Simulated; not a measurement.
# BaSrNbBiO6: where the electrons are

Aim: see in BaSrNbBiO6 how the density differs from that of free atoms, which states sit where, where a hole goes, how the density follows a moved atom and how charge passes between sublattices. The geometry is as listed and is not relaxed.

Program: an electronic-structure code. Level of theory: DFT r2SCAN, scalar-relativistic, plane waves, PAW. These are calculated values, not measurements.

### Step 1. The starting structure

It takes space group F-43m (No. 216, cubic). The conventional cell has a = 8.659 Å, b = 8.659 Å, c = 8.659 Å, α = 90.00°, β = 90.00°, γ = 90.00°. Ba (site symmetry -43m) is surrounded by 12 O at 3.07 Å. Sr (site symmetry -43m) has 12 O at 3.07 Å as nearest neighbours. Nb (site symmetry -43m) is surrounded by 6 O at 2.01 Å. Bi (site symmetry -43m) has 6 O at 2.32 Å as nearest neighbours. O (site symmetry 2mm) has 1 Nb at 2.01 Å and 1 Bi at 2.32 Å as nearest neighbours.

As a file:

```cif
data_structure
_symmetry_space_group_name_H-M 'F-43m'
_symmetry_Int_Tables_number 216
_cell_length_a 8.6591
_cell_length_b 8.6591
_cell_length_c 8.6591
_cell_angle_alpha 90.000
_cell_angle_beta 90.000
_cell_angle_gamma 90.000
_cell_volume 649.26
loop_
_atom_site_label
_atom_site_type_symbol
_atom_site_symmetry_multiplicity
_atom_site_Wyckoff_symbol
_atom_site_fract_x
_atom_site_fract_y
_atom_site_fract_z
_atom_site_occupancy
Ba1 Ba 4 d 0.25000 0.25000 0.75000 1
Sr1 Sr 4 c 0.25000 0.25000 0.25000 1
Nb1 Nb 4 b 0.50000 0.00000 0.00000 1
Bi1 Bi 4 a 0.00000 0.00000 0.00000 1
O1 O 24 f 0.26764 0.00000 0.00000 1
```

The structure comes from the Materials Project (structure only).

### Step 2. The base run

File input.yaml:

```yaml
crystal:
  lattice:
    - [0.0, 4.32954577, 4.32954577]
    - [4.32954577, 0.0, 4.32954577]
    - [4.32954577, 4.32954577, 0.0]
  atoms:
    - { symbol: Ba, position: [0.25, 0.25, 0.25] }
    - { symbol: Sr, position: [0.75, 0.75, 0.75] }
    - { symbol: Nb, position: [0.5, 0.5, 0.5] }
    - { symbol: Bi, position: [0.0, 0.0, 0.0] }
    - { symbol: O, position: [0.73235976, 0.26764024, 0.26764024] }
    - { symbol: O, position: [0.26764024, 0.73235976, 0.73235976] }
    - { symbol: O, position: [0.73235976, 0.73235976, 0.26764024] }
    - { symbol: O, position: [0.26764024, 0.26764024, 0.73235976] }
    - { symbol: O, position: [0.26764024, 0.73235976, 0.26764024] }
    - { symbol: O, position: [0.73235976, 0.26764024, 0.73235976] }
basis:
  ecutwfc: 500
  fft_grid_basis: typed
kpoints:
  mp_grid: { grid: [6, 6, 6] }
hamiltonian:
  xc: r2scan
  pseudopotentials: { kind: paw }
scf:
  occupations: { method: gaussian, width: 0.05 }
output:
  forces: true
  stress: true
  eigenvalues: true
  bader: true
  write_density: true
  volumetric_format: npy
  elf: true
```

The run is started by

```console
$ dft run input.yaml --threads 2 --pin off --max-ram 4096MiB --backend cpu --events-out ev --progress --plain --runs-dir out
```

Output (excerpt; [...] marks lines left out):

```text
Warning: RAYON_NUM_THREADS=2 ignored (pool sized by the plan → 2); use --threads N
[...]
Pseudopotentials: kind: paw
Pseudopotential: Ba, paw, valence charge 10, recommended cutoff 500 eV (meta_gga), Ba.paw
Pseudopotential: Sr, paw, valence charge 10, recommended cutoff 500 eV (meta_gga), Sr.paw
Pseudopotential: Nb, paw, valence charge 13, recommended cutoff 500 eV (meta_gga), Nb.paw
Pseudopotential: Bi, paw, valence charge 15, recommended cutoff 500 eV (meta_gga), Bi.paw
Pseudopotential: O, paw, valence charge 6, recommended cutoff 500 eV (meta_gga), O.paw
Functional definition: r2SCAN
[...]
Crystal: 10 atoms, lattice volume = 162.314 Å³
Basis set: ecut = 500 eV, 4111 PW (Γ), exchange–correlation on 180×180×180 points (64 copies of the dense FFT grid, shifted against one another)
Bands: 52, of which v1, the nominal top of the filled ones, is band 42 counted from 1 (41 counted from 0)
Symmetry: 24 space group operations
Space group: F-43m (ITA 216), of the structure as read, at distance tolerance 5.5e-5 Å
k-points: 16 of 216 (time reversal used)
[...]
SCF iter   1: F=—  HF=-29916.191714 eV  |F-HF|=—  |Δ(HF+E_count)|=         —  Δρ=1.37e-2  dr2=4.73e-1  dr2_τ=4.07e-1  ethr=1.77e-3  ⟨swp⟩=10.3  Hψ=4103  notcnv=0  defer=7
[...]
SCF iter   7: F=-29916.287828 eV  HF=-29916.287828 eV  |F-HF|=3.30e-8  |Δ(HF+E_count)|=   4.50e-7  Δρ=5.10e-6  dr2=2.43e-8  dr2_τ=6.90e-9  ethr=1.19e-10  ⟨swp⟩=12.6  Hψ=4865  notcnv=0
[...]
SCF converged after 7 iterations
Free energy (F): -29916.287828 eV
[...]
E sigma→0 (E₀):  -29916.287828 eV
Fermi energy:    10.848494 eV
[...]
--- Forces (eV/Å), atoms counted from 1 ---
  atom   1  Ba     0.00000000    -0.00000000     0.00000000
  atom   2  Sr     0.00000000    -0.00000000     0.00000000
  atom   3  Nb    -0.00000000     0.00000000     0.00000000
  atom   4  Bi     0.00000000    -0.00000000     0.00000000
  atom   5  O      0.47204443     0.00000000    -0.00000000
  atom   6  O     -0.47204443    -0.00000000     0.00000000
  atom   7  O      0.00000000    -0.00000000    -0.47204443
  atom   8  O     -0.00000000     0.00000000     0.47204443
[...]
--- Stress (GPa, compression-positive) ---
       -5.130700       0.000000      -0.000000
       -0.000000      -5.130700       0.000000
       -0.000000       0.000000      -5.130700
  P = ⅓ Tr σ = -5.1307 GPa (-51.307 kbar)
--- Band table (eV; the first three rows and the last of 16) ---
[...]
--- Bader charges: 10 sites ---
  site symbol  charge [e]  shift [e]
     0     Ba      1.6154     0.0000
     1     Sr      1.6855     0.0000
     2     Nb      2.8419     0.0027
     3     Bi      1.9475     0.0014
     4      O     -1.3484     0.0002
     5      O     -1.3484     0.0002
     6      O     -1.3484     0.0002
     7      O     -1.3483     0.0002
     8      O     -1.3484     0.0002
     9      O     -1.3484     0.0002
  estimated error of the sums over rays = 8.4e-4 e
```

Run time: 86 s. Hardware: 2 threads of Arm Neoverse N1, shared host; peak memory 0.82 GiB.

### Step 3. The fields of the base run

The maps below are laid out on this run's own conventional cell (a, b, c = 8.659, 8.659, 8.659 Å).

Density in a lattice plane of the grid's cell (edges 8.66 and 8.66 Å, at 0.000 of the third edge), which holds Nb and Bi and O.

Values in e/Å³, 12 rows by 12 columns:
```
2.51 0.57 0.23 0.97 0.49 0.45 2.26 0.46 0.49 0.98 0.23 0.57
0.65 0.23 0.05 0.06 0.07 0.49 2.44 0.49 0.07 0.06 0.05 0.23
7.14 0.97 0.06 0.02 0.06 0.97 7.14 0.98 0.06 0.02 0.06 0.98
2.44 0.49 0.07 0.06 0.05 0.23 0.65 0.23 0.05 0.06 0.07 0.49
2.26 0.45 0.49 0.97 0.23 0.57 2.51 0.57 0.23 0.98 0.49 0.46
4.08 2.26 2.44 7.14 0.65 2.51 8.23 2.51 0.65 7.14 2.44 2.26
2.26 0.46 0.49 0.98 0.23 0.57 2.51 0.57 0.23 0.97 0.49 0.45
2.44 0.49 0.07 0.06 0.05 0.23 0.65 0.23 0.05 0.06 0.07 0.49
7.14 0.98 0.06 0.02 0.06 0.98 7.14 0.97 0.06 0.02 0.06 0.97
0.65 0.23 0.05 0.06 0.07 0.49 2.44 0.49 0.07 0.06 0.05 0.23
2.51 0.57 0.23 0.98 0.49 0.46 2.26 0.45 0.49 0.97 0.23 0.57
8.23 2.51 0.65 7.14 2.44 2.26 4.08 2.26 2.44 7.14 0.65 2.51
```
Columns run along the first of these edges and rows up along the second, over one cell in 12 and 12 even steps from the bottom left corner. Atoms in the plane (fractional): Nb at (0.00, 0.50), Nb at (0.50, 0.00), Bi at (0.00, 0.00), Bi at (0.50, 0.50), O at (0.27, 0.00), O at (0.77, 0.50), O at (0.23, 0.50), O at (0.73, 0.00), O at (0.00, 0.27), O at (0.50, 0.77), O at (0.00, 0.73), O at (0.50, 0.23).

ELF in the same plane.

Ten even steps from ' ' (0.00) to '@' (0.82):
```
..--++::++@@@@@@@@::++@@%%@@++::@@@@@@@@++::++--
====--..::##@@%%**....--==--....**%%@@##::..--==
----::    ..--::  ..++##%%##++..  ::--..    ::::
@@@@##--          ++@@@@**@@@@++          --##@@
==@@@@##..      ..##@@@@==@@@@##..      ..##@@@@
**@@@@++          --##@@@@@@##--          ++@@@@
%%%%++..  ::--..    ::----::::    ..--::  ..++%%
==--....**%%@@##::..--======--..::##@@%%**....--
%%@@++::@@@@@@@@++::++--..--++::++@@@@@@@@::++@@
  ##%%--@@++==@@**::++..++..++::**@@==++@@--%%##
%%@@++::@@@@@@@@++::++--..--++::++@@@@@@@@::++@@
==--....**%%@@##::..--======--..::##@@%%**....--
%%##++..  ::--..    ::::----::    ..--::  ..++##
**@@@@++          --##@@@@@@##--          ++@@@@
==@@@@##..      ..##@@@@==@@@@##..      ..##@@@@
@@@@##--          ++@@@@**@@@@++          --##@@
--::::    ..--::  ..++%%%%%%++..  ::--..    ::--
====--..::##@@%%**....--==--....**%%@@##::..--==
..--++::++@@@@@@@@::++@@%%@@++::@@@@@@@@++::++--
++..++::**@@==++@@--%%##  ##%%--@@++==@@**::++..
```
Columns run along the first of these edges and rows up along the second, over one cell in 24 and 20 even steps from the bottom left corner. Atoms in the plane (fractional): Nb at (0.00, 0.50), Nb at (0.50, 0.00), Bi at (0.00, 0.00), Bi at (0.50, 0.50), O at (0.27, 0.00), O at (0.77, 0.50), O at (0.23, 0.50), O at (0.73, 0.00), O at (0.00, 0.27), O at (0.50, 0.77), O at (0.00, 0.73), O at (0.50, 0.23).

Both are smooth fields of the valence electrons: close to the nuclei they are not physical.

Outside the cores ELF peaks at 0.83 in the shell around O, 0.6 Å from O; 0.83 beside O, off the lines to its neighbours, 0.7 Å from O.

The reference for the deformation density is the superposition of neutral spherical atoms (taken from a run stopped after its first cycle, not shown).

Deformation density: the crystal less neutral atoms. These are valence pseudo-densities (PAW): inside the atomic spheres they are not the true ones.

Deformation density in a lattice plane of the grid's cell (edges 6.12 and 6.12 Å, at 0.250 of the third edge), which holds Ba and O.

Values in 10⁻³ e/Å³, 12 rows by 12 columns:
```
-58.83   2.12  53.65  45.75   3.48 -18.44   2.16  44.72  53.89   3.91 -57.09 -75.36
-58.71  28.50 145.40 153.22  92.10   2.87   1.18  91.54 153.85 142.90  32.20 -57.09
-48.22   3.91 142.18  21.04 141.09  79.56 -15.88  79.78 144.46  16.62 142.90   3.91
-23.67 -22.20  56.36 147.85 152.28 151.10 -24.24 -18.95 152.09 144.46 153.85  53.89
 -7.36 -24.44  -5.58  46.87  93.34  78.57 -25.55 -89.38 -18.95  79.78  91.54  44.72
 -6.63  -7.89  -7.67  -5.89   2.34   0.79 -18.29 -25.55 -24.24 -15.88   1.18   2.16
 -9.82   8.55   9.61   7.85  -9.01 -18.73   0.79  78.57 151.10  79.56   2.87 -18.44
 -9.68   0.79 -31.72 -31.41  -1.46  -9.01   2.34  93.34 152.28 141.09  92.10   3.48
 -6.33   7.43 -30.92 -26.23 -31.41   7.85  -5.89  46.87 147.85  21.04 153.22  45.75
 -7.58  -7.29   7.13 -30.92 -31.72   9.61  -7.67  -5.58  56.36 142.18 145.40  53.65
-24.32 -24.99  -7.29   7.43   0.79   8.55  -7.89 -24.44 -22.20   3.91  28.50   2.12
-49.07 -24.32  -7.58  -6.33  -9.68  -9.82  -6.63  -7.36 -23.67 -48.22 -58.71 -58.83
```
Columns run along the first of these edges and rows up along the second, over one cell in 12 and 12 even steps from the bottom left corner. Atoms in the plane (fractional): Ba at (0.25, 0.25), O at (0.73, 0.27), O at (0.27, 0.73), O at (0.73, 0.73).

*What does the deformation density say about the bonding?*

- Nb–O (2.01 Å): Δρ is +0.04 e/Å³ at the midpoint.
- Bi–O (2.32 Å): Δρ is −0.02 e/Å³ at the midpoint, so little bond charge builds up halfway.
- Ba–O (3.07 Å): Δρ is −0.006 e/Å³ at the midpoint, so little bond charge builds up halfway.
- The rearranged charge, half the integral of |Δρ|, is about 0.33 e an atom.
- Bader charges: Ba +1.61, Sr +1.69, Nb +2.84, Bi +1.95 and O −1.35 e.

### Step 4. Energy-resolved densities and projections

The windows are set from the levels of the base run, in eV from its Fermi level.

input.yaml: that of step 2 with these lines changed.

```diff
@@ -26,9 +26,28 @@
   occupations: { method: gaussian, width: 0.05 }
+  n_extra_bands: 10
 output:
   forces: true
-  stress: true
+  stress: false
   eigenvalues: true
-  bader: true
-  write_density: true
+  bader: false
+  write_density: false
   volumetric_format: npy
-  elf: true
+  band_densities:
+    - { e_range: [-1.76, -1.15] }
+    - { e_range: [1.15, 1.76] }
+    - { e_range: [-7.11, -5.11] }
+    - { e_range: [-5.11, -3.14] }
+    - { e_range: [-7.12, -1.13] }
+    - { e_range: [-11.66, -11.11] }
+    - { e_range: [-13.93, -13.59] }
+  dos:
+    e_range: [-30, 8]
+    de: 0.02
+    method: { smearing: { sigma: 0.03, scheme: gaussian } }
+    projected: { site_lists: { Ba: [Ba], Bi: [Bi], Nb: [Nb], O: [O], Sr: [Sr] } }
+checkpoint:
+  read: start.run
+  write: ck
+  compress: false
+  write_wavefunctions: false
+  write_every: 100000
```

The run is started by

```console
$ dft run input.yaml --threads 2 --pin off --max-ram 4096MiB --backend cpu --events-out ev --progress --plain --runs-dir out
```

Output (excerpt; [...] marks lines left out):

```text
Warning: RAYON_NUM_THREADS=2 ignored (pool sized by the plan → 2); use --threads N
scf.n_extra_bands = 10 over 42 filled bands (N_el = 84.0): the run solves 52 bands
[...]
[... 7 set-up lines as earlier in the session ...]
[...]
Crystal: 10 atoms, lattice volume = 162.314 Å³
Basis set: ecut = 500 eV, 4111 PW (Γ), exchange–correlation on 180×180×180 points (64 copies of the dense FFT grid, shifted against one another)
[...]
  atom   4  Bi     0.00000000    -0.00000000     0.00000000
  atom   5  O      0.47202779     0.00000000    -0.00000000
  atom   6  O     -0.47202779    -0.00000000     0.00000000
  atom   7  O      0.00000000    -0.00000000    -0.47202779
  atom   8  O     -0.00000000     0.00000000     0.47202779
[...]
--- Band table (eV; the first three rows and the last of 16) ---
[...]
--- Band densities, each state counted as filled ---
  window                                       electrons  max residual (eV)  cut levels
  e_range: [-1.76, -1.15]                       0.666667             1.2e-6           0
  e_range: [1.15, 1.76]                         4.722222             1.5e-4           0
  e_range: [-7.11, -5.11]                      12.740741             2.3e-6           0
  e_range: [-5.11, -3.14]                      17.972222             2.3e-6           0
  e_range: [-7.12, -1.13]                      36.000000             2.3e-6           0
  e_range: [-11.66, -11.11]                     2.000000             9.6e-7           0
  e_range: [-13.93, -13.59]                     6.000000             7.3e-7           0
```

Run time: 29 s. Hardware: 2 threads of Arm Neoverse N1, shared host; peak memory 0.81 GiB.

| window (eV from the valence-band maximum) | what it holds | electrons a cell | main Löwdin character |
| --- | --- | --- | --- |
| −12.77 to −12.43 eV | a separate group of bands (semicore or deep states) | 6.00 | Ba 5p (95 %) |
| −10.5 to −9.9 eV | a separate group of bands | 2.00 | Bi 6s (65 %) and O 2p (25 %) |
| −6.0 to 0.0 eV | the whole upper valence band | 36.00 | O 2p (85 %) |
| −6.0 to −4.0 eV | the lower third of the upper valence band | 12.74 | O 2p (70 %), Nb 4d (20 %) and Bi 6p (10 %) |
| −4.0 to −2.0 eV | the middle third of the upper valence band | 17.97 | O 2p (95 %) |
| −0.6 to 0.0 eV | the top of the valence band | 0.67 | O 2p (70 %) and Bi 6s (20 %) |
| +2.3 to +2.9 eV | the bottom of the conduction band | 4.72 | Nb 4d (65 %) and O 2p (20 %) |

Density of the top of the valence band, scaled to one electron a cell, in a lattice plane of the grid's cell (edges 6.12 and 6.12 Å, at 0.250 of the third edge), which holds Ba and O.

Ten even steps from '0' (-0.07 × 10⁻³ per Å³) to '9' (239.95 × 10⁻³ per Å³):
```
000000000000000000000000
000000000000000000000000
000011000000000012100000
000148400000000005830000
000039931000000013993000
000002333200000024232000
000000001100000001100000
000000000000000000000000
000000000000000000000000
000000000000000000000000
000000000000000000000000
000000000000000011000000
000000000000000023100000
000000000000000003200000
000000000000000015951000
000000000000000002883000
000000000000000000121000
000000000000000000000000
000000000000000000000000
000000000000000000000000
```
Columns run along the first of these edges and rows up along the second, over one cell in 24 and 20 even steps from the bottom left corner. Atoms in the plane (fractional): Ba at (0.25, 0.25), O at (0.73, 0.27), O at (0.27, 0.73), O at (0.73, 0.73).

Projected on a minimal set of atomic orbitals (Löwdin), they are O 2p (70 %) and Bi 6s (20 %). In space (atomic cells sized by Bader volumes) the density divides as O about 75 %, Bi about 20 %, Nb little, Ba little and Sr little. 

### Step 5. Removing 0.5 electron a cell

A uniform background keeps the cell neutral, and the atoms stay fixed.

input.yaml: that of step 2 with these lines changed.

```diff
@@ -16,2 +16,3 @@
     - { symbol: O, position: [0.73235976, 0.26764024, 0.73235976] }
+total_charge: 0.5
 basis:
@@ -33,2 +34 @@
   volumetric_format: npy
-  elf: true
```

The run is started by

```console
$ dft run input.yaml --threads 2 --pin off --max-ram 4096MiB --backend cpu --events-out ev --progress --plain --runs-dir out
```

Output (excerpt; [...] marks lines left out):

```text
Warning: RAYON_NUM_THREADS=2 ignored (pool sized by the plan → 2); use --threads N
[...]
[... 7 set-up lines as earlier in the session ...]
[...]
Crystal: 10 atoms, lattice volume = 162.314 Å³
Basis set: ecut = 500 eV, 4111 PW (Γ), exchange–correlation on 180×180×180 points (64 copies of the dense FFT grid, shifted against one another)
Bands: 52, of which v1, the nominal top of the filled ones, is band 42 counted from 1 (41 counted from 0)
[...]
  atom   4  Bi     0.00000000    -0.00000000     0.00000000
  atom   5  O      0.00379096     0.00000000     0.00000000
  atom   6  O     -0.00379096    -0.00000000    -0.00000000
  atom   7  O      0.00000000    -0.00000000    -0.00379096
  atom   8  O     -0.00000000     0.00000000     0.00379096
[...]
--- Stress (GPa, compression-positive) ---
       -5.862327       0.000000       0.000000
        0.000000      -5.862327       0.000000
       -0.000000       0.000000      -5.862327
  P = ⅓ Tr σ = -5.8623 GPa (-58.623 kbar)
--- Band table (eV; the first three rows and the last of 16) ---
[...]
--- Bader charges: 10 sites ---
  site symbol  charge [e]  shift [e]
     0     Ba      1.6435     0.0000
     1     Sr      1.7082     0.0000
     2     Nb      2.8527     0.0025
     3     Bi      2.0547     0.0016
     4      O     -1.2932     0.0002
     5      O     -1.2932     0.0002
     6      O     -1.2932     0.0002
     7      O     -1.2932     0.0002
     8      O     -1.2932     0.0002
     9      O     -1.2932     0.0002
  estimated error of the sums over rays = 8.6e-4 e
```

Run time: 80 s. Hardware: 2 threads of Arm Neoverse N1, shared host; peak memory 0.83 GiB.

Change of density for each electron removed.

Density after less before, for each carrier, in a lattice plane of the grid's cell (edges 6.12 and 6.12 Å, at 0.250 of the third edge), which holds Ba and O.

Ten even steps from '0' (-164.76 × 10⁻³ per Å³) to '9' (53.20 × 10⁻³ per Å³):
```
777777777777777777777767
777777777777777777777766
777666777777777776677777
777640697777777895146777
777750198777777789105777
777766797667777666976677
777777798667777766798777
777777777767777776777777
777777777777777777777777
777777777777777777777777
777777777777777667777777
777777777777777666777777
777777777777777766777777
777777777777777898997777
777777777777777786157777
777777777777777775105677
777777777777777777656677
777777777777777777777777
777777777777777777777777
777777777777777777777777
```
Columns run along the first of these edges and rows up along the second, over one cell in 24 and 20 even steps from the bottom left corner. Atoms in the plane (fractional): Ba at (0.25, 0.25), O at (0.73, 0.27), O at (0.27, 0.73), O at (0.73, 0.73).

*Where does the doped charge go?*

In space (atomic cells sized by Bader volumes, not orbital character) the change of density that the hole brings, screening included, divides as O about 65 %, Bi about 15 %, Ba about 10 %, Sr little and Nb little; this need not match the band edge's orbital character.
Outside the cores it is densest at the edge of the O core regions.
Screening moves a further 0.1 e the other way for each carrier.

### Step 6. Moving O8 by 0.15 Å

The shift is (0.005, -0.044, 0.143) Å; all periodic copies of the atom move with it.

input.yaml: that of step 2 with these lines changed.

```diff
@@ -13,3 +13,3 @@
     - { symbol: O, position: [0.73235976, 0.73235976, 0.26764024] }
-    - { symbol: O, position: [0.26764024, 0.26764024, 0.73235976] }
+    - { symbol: O, position: [0.2785894067, 0.2898130148, 0.7113113329] }
     - { symbol: O, position: [0.26764024, 0.73235976, 0.26764024] }
@@ -33,2 +33 @@
   volumetric_format: npy
-  elf: true
```

The run is started by

```console
$ dft run input.yaml --threads 2 --pin off --max-ram 4096MiB --backend cpu --events-out ev --progress --plain --runs-dir out
```

Output (excerpt; [...] marks lines left out):

```text
Warning: RAYON_NUM_THREADS=2 ignored (pool sized by the plan → 2); use --threads N
[...]
[... 7 set-up lines as earlier in the session ...]
[...]
Crystal: 10 atoms, lattice volume = 162.314 Å³
Basis set: ecut = 500 eV, 4111 PW (Γ), exchange–correlation on 180×180×180 points (64 copies of the dense FFT grid, shifted against one another)
Bands: 52, of which v1, the nominal top of the filled ones, is band 42 counted from 1 (41 counted from 0)
[...]
  atom   4  Bi    -0.00195452     0.01812293    -0.29369184
  atom   5  O      0.01482477     0.01421811     0.14873937
  atom   6  O      0.00292800     0.02412169     0.17583732
  atom   7  O      0.00365307    -0.03239060     0.73398370
  atom   8  O      0.01147707     0.05835226    -1.97602568
[...]
--- Stress (GPa, compression-positive) ---
       -4.258760      -0.078663       0.025199
       -0.078663      -4.247059      -0.199337
        0.025198      -0.199337      -2.117656
  P = ⅓ Tr σ = -3.5412 GPa (-35.412 kbar)
--- Band table (eV; the first three rows and the last of 112) ---
[...]
--- Bader charges: 10 sites ---
  site symbol  charge [e]  shift [e]
     0     Ba      1.6156     0.0000
     1     Sr      1.6857     0.0000
     2     Nb      2.8598     0.0041
     3     Bi      1.9212     0.0013
     4      O     -1.3554     0.0002
     5      O     -1.3553     0.0002
     6      O     -1.3576     0.0001
     7      O     -1.3036     0.0019
     8      O     -1.3549     0.0002
     9      O     -1.3557     0.0002
  estimated error of the sums over rays = 6.0e-4 e
```

Wall time 4.4 min (2 threads of Arm Neoverse N1, shared host); peak memory 1.3 GiB.

Change of the density less the rigid motion of the neutral atom's own density.

About 0.23 e is rearranged in the cell. The largest gain outside the cores, 0.14 e/Å³, lies 1.2 Å from a Nb nucleus, and the largest loss, 0.06 e/Å³, 0.8 Å from an O nucleus.

The force on it changes by 2.36 eV/Å along the move, against it: a stiffness of about 16 eV/Å² for this sublattice shift.

[end of part 1 of 2]
